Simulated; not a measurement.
# BGeHCl (quartet): one geometry, many settings at a displaced geometry (v1), part 2 of 2

Gaussian basis; the settings change from run to run. Earlier steps stand in the parts before.

### Step 7. CISD/cc-pVDZ

Input file in.yaml:

```yaml
crystal:
  periodic: [false, false, false]
  atoms:
    - {symbol: Cl, position_ang: [-0.028008, -0.126307, 2.194739]}
    - {symbol: B, position_ang: [-0.028841, 0.750947, 0.708704]}
    - {symbol: Ge, position_ang: [0.019123, -0.059558, -1.142857]}
    - {symbol: H, position_ang: [-0.083654, 0.680380, -2.435438]}
basis:
  gaussian: {orbitals: cc-pVDZ}
magnetization: {spin_polarized: false, initial_magnetization: 3}
correlation: {active_space: {ras: {orbitals: [6, 3, 35], electrons: 15, max_holes: 2, max_particles: 2}, fixed_orbitals: true}}
accuracy: high
```

The run is started by

```sh
$ dft run in.yaml --threads 1 --pin off --events-out ev --progress --plain --max-ram 2393MiB
```

Log:

```text
Functional definition: HF
  name "HF"
  cite "Fock, Z. Phys. 61, 126 (1930) doi:10.1007/BF01340294"
  parent pbe
  exchange = exact_x
  correlation = 0
1356 factors; integrals over basis functions are off by at most 4.4e-9 eV
mean field evaluation 1: about -69660.0975 eV, gradient 1.2e1 eV
mean field evaluation 2: about -69660.1412 eV, gradient 1.2e1 eV
mean field evaluation 4: about -69661.7171 eV, gradient 2.0e0 eV
mean field evaluation 8: about -69661.7626 eV, gradient 2.5e-1 eV
mean field evaluation 16: about -69661.7636 eV, gradient 2.0e-8 eV
mean field -69661.76360764 eV, -2560.0225941415 hartree, gradient 2.1e-8 eV, S^2 3.750000; 0 other end points of the search recorded, 0 dependent functions left out
reference -69661.76360764 eV, -2560.0225941415 hartree; 29, 26 occupied and 35, 38 virtual orbitals, 1356 factors
state -69668.87800441 eV, -2560.2840434005 hartree
Total energy: -69668.87800441 eV, -2560.2840434005 hartree
```

It took 20 s on 1 thread of Intel Xeon Platinum 8488C, shared host.

From the report: 579,664 determinants.

### Step 8. HF/6-31G

in.yaml, as its differences from that of step 7:

```diff
@@ -8,5 +8,6 @@
 basis:
-  gaussian: {orbitals: cc-pVDZ}
+  gaussian: {orbitals: 6-31G}
 magnetization: {spin_polarized: false, initial_magnetization: 3}
-correlation: {active_space: {ras: {orbitals: [6, 3, 35], electrons: 15, max_holes: 2, max_particles: 2}, fixed_orbitals: true}}
-accuracy: high
+hamiltonian: {xc: hf}
+scf: {lower_state_search: off}
+output: {forces: true, orbitals: {seedname: orbitals}}
```

Launched as before.

Log:

```text
Functional definition: HF
  name "HF"
  cite "Fock, Z. Phys. 61, 126 (1930) doi:10.1007/BF01340294"
  parent pbe
  exchange = exact_x
  correlation = 0
these checks for a lower state are left out or cut short: stability, starts, cluster_reference, orbital_swaps, neighbouring_geometries, increment
548 factors; integrals over basis functions are off by at most 5.0e-4 eV
mean field evaluation 1: about -69650.0564 eV, gradient 1.2e1 eV
mean field evaluation 2: about -69650.1323 eV, gradient 1.2e1 eV
mean field evaluation 4: about -69651.6856 eV, gradient 2.3e0 eV
mean field evaluation 8: about -69651.7263 eV, gradient 1.4e-1 eV
mean field -69651.72682133 eV, -2559.6537490477 hartree, gradient 2.8e-6 eV, S^2 3.750000; 0 other end points of the search recorded, 0 dependent functions left out
the calculation of the forces begins
reference -69651.72682133 eV, -2559.6537490477 hartree; 29, 26 occupied and 24, 27 virtual orbitals, 548 factors
Total energy: -69651.72682133 eV, -2559.6537490477 hartree
Atom 0 at    -0.028008    -0.126307     2.194739 Å, force     0.036132    -0.921226     1.533762 eV/Å
Atom 1 at    -0.028841     0.750947     0.708704 Å, force    -0.055578     1.132714    -1.476587 eV/Å
Atom 2 at     0.019123    -0.059558    -1.142857 Å, force     0.048210    -0.774166     0.490901 eV/Å
Atom 3 at    -0.083654     0.680380    -2.435438 Å, force    -0.028763     0.562679    -0.548076 eV/Å
Dipole moment:     0.012001     0.044860    -0.388168 e Å
Checks for a lower state left out: stability, starts, cluster_reference, orbital_swaps, neighbouring_geometries, increment
```

It took 0.9 s on 1 thread of Intel Xeon Platinum 8488C, shared host.

### Step 9. CASCI(7,5)/STO-3G

in.yaml, as its differences from that of step 8:

```diff
@@ -8,6 +8,6 @@
 basis:
-  gaussian: {orbitals: 6-31G}
+  gaussian: {orbitals: STO-3G}
 magnetization: {spin_polarized: false, initial_magnetization: 3}
-hamiltonian: {xc: hf}
+hamiltonian: {pseudopotentials: {relativity: scalar}}
+correlation: {active_space: {window: {electrons: 7, orbitals: 5}, fixed_orbitals: true}}
 scf: {lower_state_search: off}
-output: {forces: true, orbitals: {seedname: orbitals}}
```

Launched as before.

Log:

```text
Functional definition: HF
  name "HF"
  cite "Fock, Z. Phys. 61, 126 (1930) doi:10.1007/BF01340294"
  parent pbe
  exchange = exact_x
  correlation = 0
these checks for a lower state are left out or cut short: stability, starts, cluster_reference, orbital_swaps, neighbouring_geometries, increment
349 factors; integrals over basis functions are off by at most 4.6e-5 eV
mean field evaluation 1: about -69361.7319 eV, gradient 1.3e1 eV
mean field evaluation 2: about -69361.7648 eV, gradient 1.3e1 eV
mean field evaluation 4: about -69363.5420 eV, gradient 1.8e0 eV
mean field evaluation 8: about -69363.5646 eV, gradient 1.4e-2 eV
mean field -69363.56459395 eV, -2549.0639825150 hartree, gradient 1.9e-6 eV, S^2 3.750000; 0 other end points of the search recorded, 0 dependent functions left out
reference -69363.56459395 eV, -2549.0639825150 hartree; 29, 26 occupied and 4, 7 virtual orbitals, 349 factors
state -69363.56487574 eV, -2549.0639928704 hartree
Total energy: -69363.56487574 eV, -2549.0639928704 hartree
Relativity: scalar
Checks for a lower state left out: stability, starts, cluster_reference, orbital_swaps, neighbouring_geometries, increment
```

Run time: 0.21 s. Hardware: 1 thread of Intel Xeon Platinum 8488C, shared host.

From the report: 10 determinants; active occupations 2.00, 2.00, 1.00, 1.00, 1.00.

### Step 10. BCCD(T) on UHF/cc-pVDZ

Input file in.yaml:

```yaml
crystal:
  periodic: [false, false, false]
  atoms:
    - {symbol: Cl, position_ang: [-0.028008, -0.126307, 2.194739]}
    - {symbol: B, position_ang: [-0.028841, 0.750947, 0.708704]}
    - {symbol: Ge, position_ang: [0.019123, -0.059558, -1.142857]}
    - {symbol: H, position_ang: [-0.083654, 0.680380, -2.435438]}
basis:
  gaussian: {orbitals: cc-pVDZ}
magnetization: {spin_polarized: true, initial_magnetization: 3}
correlation: {method: bccd_t, electrons: outside_noble_gas}
scf: {lower_state_search: off}
output: {forces: true}
```

Same command.

Log:

```text
Functional definition: HF
  name "HF"
  cite "Fock, Z. Phys. 61, 126 (1930) doi:10.1007/BF01340294"
  parent pbe
  exchange = exact_x
  correlation = 0
these checks for a lower state are left out or cut short: starts, cluster_reference, orbital_swaps, neighbouring_geometries, increment
698 factors; integrals over basis functions are off by at most 1.1e-3 eV
mean field evaluation 1: about -69660.0245 eV, gradient 9.8e0 eV
mean field evaluation 2: about -69660.0604 eV, gradient 9.8e0 eV
mean field evaluation 4: about -69661.7522 eV, gradient 1.9e0 eV
mean field evaluation 8: about -69661.8515 eV, gradient 1.7e-1 eV
mean field -69661.85264002 eV, -2560.0258660211 hartree, gradient 2.0e-6 eV, S^2 3.759355; 0 other end points of the search recorded, 0 dependent functions left out
20 core orbitals not correlated: weight in the atoms' cores, before any rotation towards them, 0.999 or more for the frozen orbitals, at most 0.000 for the correlated occupied ones
reference -69661.85264002 eV, -2560.0258660211 hartree; 9, 6 occupied and 35, 38 virtual orbitals, 698 factors
second order -6.83054755 eV of doubles, -0.00000000 eV of singles
cycle   1  -7.49126418 eV  change   -6.6e-1 eV  update   7.9e-2
cycle   2  -7.73006402 eV  change   -2.4e-1 eV  update   3.1e-2
cycle   3  -7.78418145 eV  change   -5.4e-2 eV  update   1.9e-2
cycle   4  -7.77456121 eV  change    9.6e-3 eV  update   8.6e-3
cycle   5  -7.77116809 eV  change    3.4e-3 eV  update   3.5e-3
cycle   6  -7.77089205 eV  change    2.8e-4 eV  update   1.6e-3
cycle   7  -7.77100410 eV  change   -1.1e-4 eV  update   6.8e-4
cycle   8  -7.77113274 eV  change   -1.3e-4 eV  update   3.1e-4
cycle   9  -7.77108722 eV  change    4.6e-5 eV  update   1.6e-4
cycle  10  -7.77104759 eV  change    4.0e-5 eV  update   7.8e-5
cycle  11  -7.77106288 eV  change   -1.5e-5 eV  update   4.2e-5
cycle  12  -7.77105753 eV  change    5.3e-6 eV  update   2.3e-5
cycle  13  -7.77106157 eV  change   -4.0e-6 eV  update   1.5e-5
cycle  14  -7.77105195 eV  change    9.6e-6 eV  update   9.5e-6
cycle  15  -7.77105213 eV  change   -1.9e-7 eV  update   4.9e-6
cycle  16  -7.77105259 eV  change   -4.6e-7 eV  update   2.3e-6
cycle  17  -7.77105370 eV  change   -1.1e-6 eV  update   1.1e-6
cycle  18  -7.77105385 eV  change   -1.5e-7 eV  update   5.1e-7
perturbative correction -0.25789640 eV, -0.0094775179 hartree
the calculation of the forces begins
mean field evaluation 16: about -69661.8027 eV, gradient 2.3e-1 eV
Total energy: -69669.88159027 eV, -2560.3209245007 hartree
Atom 0 at    -0.028008    -0.126307     2.194739 Å, force     0.037069    -0.421743     0.533546 eV/Å
Atom 1 at    -0.028841     0.750947     0.708704 Å, force    -0.057561     0.728993    -0.313575 eV/Å
Atom 2 at     0.019123    -0.059558    -1.142857 Å, force     0.066442    -0.969264     0.623033 eV/Å
Atom 3 at    -0.083654     0.680380    -2.435438 Å, force    -0.045949     0.662014    -0.843005 eV/Å
Dipole moment:     0.010561    -0.110034    -0.212208 e Å
Checks for a lower state left out: starts, cluster_reference, orbital_swaps, neighbouring_geometries, increment
```

It took 10 s on 1 thread of Intel Xeon Platinum 8488C, shared host; peak memory 0.32 GiB.

From the report: ⟨S²⟩ of the determinant 3.759 (pure quartet: 3.75); correlation -8.0290 eV; largest double amplitude 0.04.

### Step 11. The runs in one table

Where basis and cores are those of an earlier UCCSDT(Q)/cc-pVDZ run (-69669.9317 eV), and the state is the same kind, the miss against it is given.

```csv
level,correlated,functions,energy (eV),from UCCSDT(Q) (meV),time
HF/cc-pVDZ,,64,-69661.8527,8079.0,4.2 s
CISDT/STO-3G,outside noble gas,33,-68877.9437,,0.9 s
CCSD(T)/6-31G* (on B3LYP orbitals),outside noble gas,71,-69661.5014,,16 s
MP2 on ROHF/cc-pVDZ,valence,64,-69669.2047,,1.9 s
BCCD(T) on UHF/cc-pVDZ (beside a point charge),outside noble gas,64,-69670.0081,,12 s
CISD/cc-pVDZ,outside noble gas,64,-69668.8780,1053.7,20 s
HF/6-31G,,53,-69651.7268,,0.9 s
"CASCI(7,5)/STO-3G (relativity set)",,33,-69363.5649,,0.21 s
BCCD(T) on UHF/cc-pVDZ,outside noble gas,64,-69669.8816,50.1,10 s
```

### Step 12. Summary of results

The summary covers parts 1 to 2.

| quantity | value |
| --- | --- |
| runs | 9 |
| quickest | CASCI(7,5)/STO-3G (relativity set), 0.21 s |
| slowest | CISD/cc-pVDZ, 20 s |

In words: Total energies in different bases, with other cores or another treatment of relativity can't be set against each other. CISD/cc-pVDZ took 93 times as long as CASCI(7,5)/STO-3G (relativity set); the jobs differ in more than the method. Among the correlated runs with a miss given, it spans +50 to +1054 meV. Hartree-Fock, CASSCF and CASCI lack dynamic correlation by design.
